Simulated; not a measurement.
**F₂GeH₂OS: a short trajectory**

Aim: follow F₂GeH₂OS for 50 steps with a Langevin thermostat (700 K) and see how far bonds stretch and how energy moves between motion and potential.

The runs use an electronic-structure code, Gaussian basis; revPBE/def2-SVP.

**1. The relaxed structure**

An earlier PBE0-D4 in a triple-zeta def2 set relaxation fixed the geometry.

SMILES `[OH][Ge]([F])([F])[SH]`, 7 atoms, charge 0, spin multiplicity 1.

Atoms are counted from 1 here; the program's logs count them from 0.

Bond lengths: O1–Ge2 1.744 Å, O1–H6 0.962 Å, Ge2–F3 1.716 Å, Ge2–F4 1.722 Å, Ge2–S5 2.169 Å, S5–H7 1.345 Å. Angles: Ge2–O1–H6 112.5°, O1–Ge2–F3 111.7°, O1–Ge2–F4 106.9°, O1–Ge2–S5 111.6°, F3–Ge2–F4 103.4°, F3–Ge2–S5 108.3°, F4–Ge2–S5 114.6°, Ge2–S5–H7 91.2°.

**2. Dynamics**

Contents of in.yaml:

```yaml
crystal:
  periodic: [false, false, false]
  atoms:
    - {symbol: O, position_ang: [-1.010993, 0.283114, 1.015171]}
    - {symbol: Ge, position_ang: [0.280760, -0.342690, 0.023889]}
    - {symbol: F, position_ang: [1.451703, -1.176796, 0.960066]}
    - {symbol: F, position_ang: [-0.397496, -1.580940, -0.961146]}
    - {symbol: S, position_ang: [1.283327, 1.238107, -1.072395]}
    - {symbol: H, position_ang: [-1.668844, -0.386255, 1.228010]}
    - {symbol: H, position_ang: [0.122743, 1.897459, -1.239295]}
basis:
  gaussian: {orbitals: def2-SVP}
hamiltonian: {xc: {name: revPBE}}
md: {timestep: 0.5 fs, n_steps: 50, ensemble: nvt_langevin, temperature: 700, initial_velocities: maxwell_boltzmann, friction: 0.01, seed: 737}
```

Command:

```bash
$ dft run in.yaml --threads 4 --pin off --events-out ev --progress --plain --max-ram 10444MiB
```

What it wrote:

```text
Functional definition: revPBE
  name "revPBE"
  cite "Zhang & Yang, Phys. Rev. Lett. 80, 890 (1998) doi:10.1103/PhysRevLett.80.890"
  cite "Perdew, Burke & Ernzerhof, Phys. Rev. Lett. 77, 3865 (1996) doi:10.1103/PhysRevLett.77.3865"
  parameter kappa = 1.245
  parameter beta = 0.06672455060314922
  exchange = pbe_x(kappa = kappa, mu = beta*pi^2/3)
  correlation = pbe_c(beta = beta)
1111 factors; their error is unknown
mean field evaluation 1: about -74836.8265 eV, gradient 7.1e1 eV
mean field evaluation 2: about -74802.0285 eV, gradient 1.5e2 eV
mean field evaluation 4: about -74844.7296 eV, gradient 1.3e1 eV
mean field evaluation 8: about -74844.9922 eV, gradient 5.3e-2 eV
mean field evaluation 16: about -74844.9224 eV, gradient 3.1e-5 eV
mean field -74844.92237698 eV, -2750.5001656436 hartree, gradient 3.1e-5 eV, S^2 0.000000; 0 other end points of the search recorded, 0 dependent functions left out
the calculation of the forces begins
reference -74844.92241341 eV, -2750.5001669824 hartree; 38, 38 occupied and 64, 64 virtual orbitals, 1111 factors
md step     0: t =     0.00 fs  T =   600.0 K  F+E_penalty+E_count = -74844.92237698 eV  E_kin = 0.542892 eV  (27 SCF iters)
these checks for a lower state are left out or cut short: starts, cluster_reference, orbital_swaps, neighbouring_geometries, increment
1111 factors; their error is unknown
mean field -74844.92371603 eV, -2750.5002148526 hartree, gradient 6.7e-5 eV, S^2 0.000000; 0 other end points of the search recorded, 0 dependent functions left out
the calculation of the forces begins
reference -74844.92375250 eV, -2750.5002161928 hartree; 38, 38 occupied and 64, 64 virtual orbitals, 1111 factors
md step     1: t =     0.50 fs  T =   595.7 K  F+E_penalty+E_count = -74844.92371603 eV  E_kin = 0.538963 eV  (26 SCF iters)
these checks for a lower state are left out or cut short: starts, cluster_reference, orbital_swaps, neighbouring_geometries, increment
1111 factors; their error is unknown
mean field -74844.92386611 eV, -2750.5002203680 hartree, gradient 6.5e-5 eV, S^2 0.000000; 0 other end points of the search recorded, 0 dependent functions left out
the calculation of the forces begins
reference -74844.92390262 eV, -2750.5002217097 hartree; 38, 38 occupied and 64, 64 virtual orbitals, 1111 factors
md step     2: t =     1.00 fs  T =   627.4 K  F+E_penalty+E_count = -74844.92386611 eV  E_kin = 0.567693 eV  (26 SCF iters)
[... from here on, the SCF cycles and remarks between the steps are left out ...]
md step     3: t =     1.50 fs  T =   618.9 K  F+E_penalty+E_count = -74844.92285703 eV  E_kin = 0.559954 eV  (26 SCF iters)
md step     4: t =     2.00 fs  T =   621.5 K  F+E_penalty+E_count = -74844.91983603 eV  E_kin = 0.562353 eV  (26 SCF iters)
md step     5: t =     2.50 fs  T =   650.9 K  F+E_penalty+E_count = -74844.91279694 eV  E_kin = 0.588933 eV  (27 SCF iters)
md step     6: t =     3.00 fs  T =   607.0 K  F+E_penalty+E_count = -74844.90018600 eV  E_kin = 0.549207 eV  (27 SCF iters)
md step     7: t =     3.50 fs  T =   609.8 K  F+E_penalty+E_count = -74844.88333362 eV  E_kin = 0.551767 eV  (27 SCF iters)
md step     8: t =     4.00 fs  T =   615.0 K  F+E_penalty+E_count = -74844.86419043 eV  E_kin = 0.556436 eV  (27 SCF iters)
md step     9: t =     4.50 fs  T =   555.6 K  F+E_penalty+E_count = -74844.84544336 eV  E_kin = 0.502711 eV  (27 SCF iters)
md step    10: t =     5.00 fs  T =   549.1 K  F+E_penalty+E_count = -74844.83104745 eV  E_kin = 0.496814 eV  (27 SCF iters)
md step    11: t =     5.50 fs  T =   530.9 K  F+E_penalty+E_count = -74844.82209456 eV  E_kin = 0.480325 eV  (27 SCF iters)
md step    12: t =     6.00 fs  T =   532.8 K  F+E_penalty+E_count = -74844.81615229 eV  E_kin = 0.482117 eV  (27 SCF iters)
md step    13: t =     6.50 fs  T =   551.2 K  F+E_penalty+E_count = -74844.81203578 eV  E_kin = 0.498717 eV  (27 SCF iters)
md step    14: t =     7.00 fs  T =   515.3 K  F+E_penalty+E_count = -74844.80915509 eV  E_kin = 0.466219 eV  (27 SCF iters)
md step    15: t =     7.50 fs  T =   511.2 K  F+E_penalty+E_count = -74844.80564016 eV  E_kin = 0.462585 eV  (27 SCF iters)
md step    16: t =     8.00 fs  T =   545.1 K  F+E_penalty+E_count = -74844.79930263 eV  E_kin = 0.493215 eV  (27 SCF iters)
md step    17: t =     8.50 fs  T =   555.7 K  F+E_penalty+E_count = -74844.78778316 eV  E_kin = 0.502779 eV  (27 SCF iters)
md step    18: t =     9.00 fs  T =   483.6 K  F+E_penalty+E_count = -74844.77421856 eV  E_kin = 0.437562 eV  (26 SCF iters)
md step    19: t =     9.50 fs  T =   484.7 K  F+E_penalty+E_count = -74844.76374882 eV  E_kin = 0.438564 eV  (27 SCF iters)
md step    20: t =    10.00 fs  T =   408.5 K  F+E_penalty+E_count = -74844.76055517 eV  E_kin = 0.369579 eV  (30 SCF iters)
md step    21: t =    10.50 fs  T =   430.4 K  F+E_penalty+E_count = -74844.76440233 eV  E_kin = 0.389404 eV  (28 SCF iters)
md step    22: t =    11.00 fs  T =   422.1 K  F+E_penalty+E_count = -74844.76973062 eV  E_kin = 0.381928 eV  (28 SCF iters)
md step    23: t =    11.50 fs  T =   418.1 K  F+E_penalty+E_count = -74844.77165252 eV  E_kin = 0.378287 eV  (28 SCF iters)
md step    24: t =    12.00 fs  T =   441.5 K  F+E_penalty+E_count = -74844.76763302 eV  E_kin = 0.399505 eV  (27 SCF iters)
md step    25: t =    12.50 fs  T =   406.4 K  F+E_penalty+E_count = -74844.75557625 eV  E_kin = 0.367682 eV  (27 SCF iters)
md step    26: t =    13.00 fs  T =   404.2 K  F+E_penalty+E_count = -74844.73839830 eV  E_kin = 0.365712 eV  (28 SCF iters)
md step    27: t =    13.50 fs  T =   378.6 K  F+E_penalty+E_count = -74844.72159752 eV  E_kin = 0.342586 eV  (28 SCF iters)
md step    28: t =    14.00 fs  T =   384.5 K  F+E_penalty+E_count = -74844.70722905 eV  E_kin = 0.347868 eV  (28 SCF iters)
md step    29: t =    14.50 fs  T =   372.4 K  F+E_penalty+E_count = -74844.69874677 eV  E_kin = 0.336931 eV  (28 SCF iters)
md step    30: t =    15.00 fs  T =   428.0 K  F+E_penalty+E_count = -74844.69783385 eV  E_kin = 0.387269 eV  (27 SCF iters)
md step    31: t =    15.50 fs  T =   446.7 K  F+E_penalty+E_count = -74844.70417323 eV  E_kin = 0.404179 eV  (27 SCF iters)
md step    32: t =    16.00 fs  T =   442.6 K  F+E_penalty+E_count = -74844.71606580 eV  E_kin = 0.400434 eV  (28 SCF iters)
md step    33: t =    16.50 fs  T =   466.2 K  F+E_penalty+E_count = -74844.73095167 eV  E_kin = 0.421860 eV  (27 SCF iters)
md step    34: t =    17.00 fs  T =   455.6 K  F+E_penalty+E_count = -74844.74234688 eV  E_kin = 0.412226 eV  (28 SCF iters)
md step    35: t =    17.50 fs  T =   426.8 K  F+E_penalty+E_count = -74844.74506876 eV  E_kin = 0.386209 eV  (28 SCF iters)
md step    36: t =    18.00 fs  T =   427.1 K  F+E_penalty+E_count = -74844.74129875 eV  E_kin = 0.386480 eV  (28 SCF iters)
md step    37: t =    18.50 fs  T =   440.0 K  F+E_penalty+E_count = -74844.73708103 eV  E_kin = 0.398132 eV  (28 SCF iters)
md step    38: t =    19.00 fs  T =   470.8 K  F+E_penalty+E_count = -74844.73811494 eV  E_kin = 0.425951 eV  (28 SCF iters)
md step    39: t =    19.50 fs  T =   513.6 K  F+E_penalty+E_count = -74844.74647275 eV  E_kin = 0.464673 eV  (28 SCF iters)
md step    40: t =    20.00 fs  T =   554.1 K  F+E_penalty+E_count = -74844.75783994 eV  E_kin = 0.501336 eV  (28 SCF iters)
md step    41: t =    20.50 fs  T =   544.9 K  F+E_penalty+E_count = -74844.76637518 eV  E_kin = 0.493017 eV  (28 SCF iters)
md step    42: t =    21.00 fs  T =   514.2 K  F+E_penalty+E_count = -74844.76960853 eV  E_kin = 0.465301 eV  (29 SCF iters)
md step    43: t =    21.50 fs  T =   494.4 K  F+E_penalty+E_count = -74844.76974601 eV  E_kin = 0.447334 eV  (28 SCF iters)
md step    44: t =    22.00 fs  T =   524.0 K  F+E_penalty+E_count = -74844.77014531 eV  E_kin = 0.474122 eV  (27 SCF iters)
md step    45: t =    22.50 fs  T =   516.9 K  F+E_penalty+E_count = -74844.77453905 eV  E_kin = 0.467672 eV  (28 SCF iters)
md step    46: t =    23.00 fs  T =   502.2 K  F+E_penalty+E_count = -74844.78326512 eV  E_kin = 0.454414 eV  (28 SCF iters)
md step    47: t =    23.50 fs  T =   536.2 K  F+E_penalty+E_count = -74844.79585770 eV  E_kin = 0.485146 eV  (28 SCF iters)
md step    48: t =    24.00 fs  T =   548.3 K  F+E_penalty+E_count = -74844.81105639 eV  E_kin = 0.496122 eV  (28 SCF iters)
md step    49: t =    24.50 fs  T =   595.0 K  F+E_penalty+E_count = -74844.82678274 eV  E_kin = 0.538384 eV  (28 SCF iters)
these checks for a lower state are left out or cut short: starts, cluster_reference, orbital_swaps, neighbouring_geometries, increment
1111 factors; their error is unknown
mean field -74844.83874870 eV, -2750.4970923610 hartree, gradient 5.6e-5 eV, S^2 0.000000; 0 other end points of the search recorded, 0 dependent functions left out
the calculation of the forces begins
reference -74844.83878493 eV, -2750.4970936923 hartree; 38, 38 occupied and 64, 64 virtual orbitals, 1111 factors
1111 factors; their error is unknown
mean field evaluation 320: about -74844.9136 eV, gradient 5.6e-2 eV
mean field -74844.83874870 eV, -2750.4970923610 hartree, gradient 5.6e-5 eV, S^2 0.000000; 1 other end points of the search recorded, 0 dependent functions left out
the calculation of the forces begins
reference -74844.83878493 eV, -2750.4970936923 hartree; 38, 38 occupied and 64, 64 virtual orbitals, 1111 factors
md step    50: t =    25.00 fs  T =   647.7 K  F+E_penalty+E_count = -74844.83874870 eV  E_kin = 0.586094 eV  (30 SCF iters)
Total energy: -74844.83878493 eV, -2750.4970936923 hartree
Atom 0 at    -1.144960     0.382759     0.939774 Å, force     0.528181    -0.631638     0.138718 eV/Å
Atom 1 at     0.246046    -0.294961     0.013075 Å, force    -0.020247    -1.749694    -0.091967 eV/Å
Atom 2 at     1.292881    -1.324556     1.071548 Å, force    -0.721070     1.035689    -0.614791 eV/Å
Atom 3 at    -0.362492    -1.588035    -1.103686 Å, force     0.297959     1.054718     0.733332 eV/Å
Atom 4 at     1.353577     1.268016    -1.097743 Å, force    -0.104610    -0.009264    -0.033685 eV/Å
Atom 5 at    -1.320986    -0.278643     1.653326 Å, force    -0.125979     0.316819    -0.225928 eV/Å
Atom 6 at     0.229796     1.522955    -1.843709 Å, force     0.145765    -0.016630     0.094320 eV/Å
Dipole moment:    -0.168916     0.344587     0.044357 e Å
```

Wall time 40 s (4 threads of Arm Neoverse V2, shared host).

**3. The trajectory**

One row in 4; energies are counted from the first frame:

| time (fs) | T (K) | potential (meV) | Ge2–F4 (Å) |
| --- | --- | --- | --- |
| 0.0 | 600 | 0.0 | 1.722 |
| 2.0 | 622 | 2.5 | 1.739 |
| 4.0 | 615 | 58.2 | 1.761 |
| 6.0 | 533 | 106.2 | 1.780 |
| 8.0 | 545 | 123.1 | 1.800 |
| 10.0 | 408 | 161.8 | 1.817 |
| 12.0 | 442 | 154.7 | 1.829 |
| 14.0 | 384 | 215.1 | 1.837 |
| 16.0 | 443 | 206.3 | 1.843 |
| 18.0 | 427 | 181.1 | 1.845 |
| 20.0 | 554 | 164.5 | 1.842 |
| 22.0 | 524 | 152.2 | 1.835 |
| 24.0 | 548 | 111.3 | 1.822 |

Positions (Å) and forces (eV/Å) at 25.0 fs:

```xyz
7

O    -1.145    0.383    0.940    0.528   -0.632    0.139
Ge    0.246   -0.295    0.013   -0.020   -1.750   -0.092
F     1.293   -1.325    1.072   -0.721    1.036   -0.615
F    -0.362   -1.588   -1.104    0.298    1.055    0.733
S     1.354    1.268   -1.098   -0.105   -0.009   -0.034
H    -1.321   -0.279    1.653   -0.126    0.317   -0.226
H     0.230    1.523   -1.844    0.146   -0.017    0.094
```

**4. What came out**

```
                         quantity                          value
                           length             50 steps of 0.5 fs
temperature, first and last frame                     600, 648 K
         temperature, second half  mean 479 K, from 372 to 648 K
           swing of the potential                        226 meV
                  range of Ge2–F4               1.722 to 1.845 Å
```

From 600 K at the start the temperature swings between 372 and 651 K: with 7 atoms it has no steady value yet; energy flows between kinetic and potential parts, and any thermostat adds or takes heat. The first value differs from the one set because the log counts other degrees of freedom than the draw of velocities did. Ge2–F4 swings as far as any bond, by 0.12 Å; no bond breaks. A run of 25 fs gives no averages.
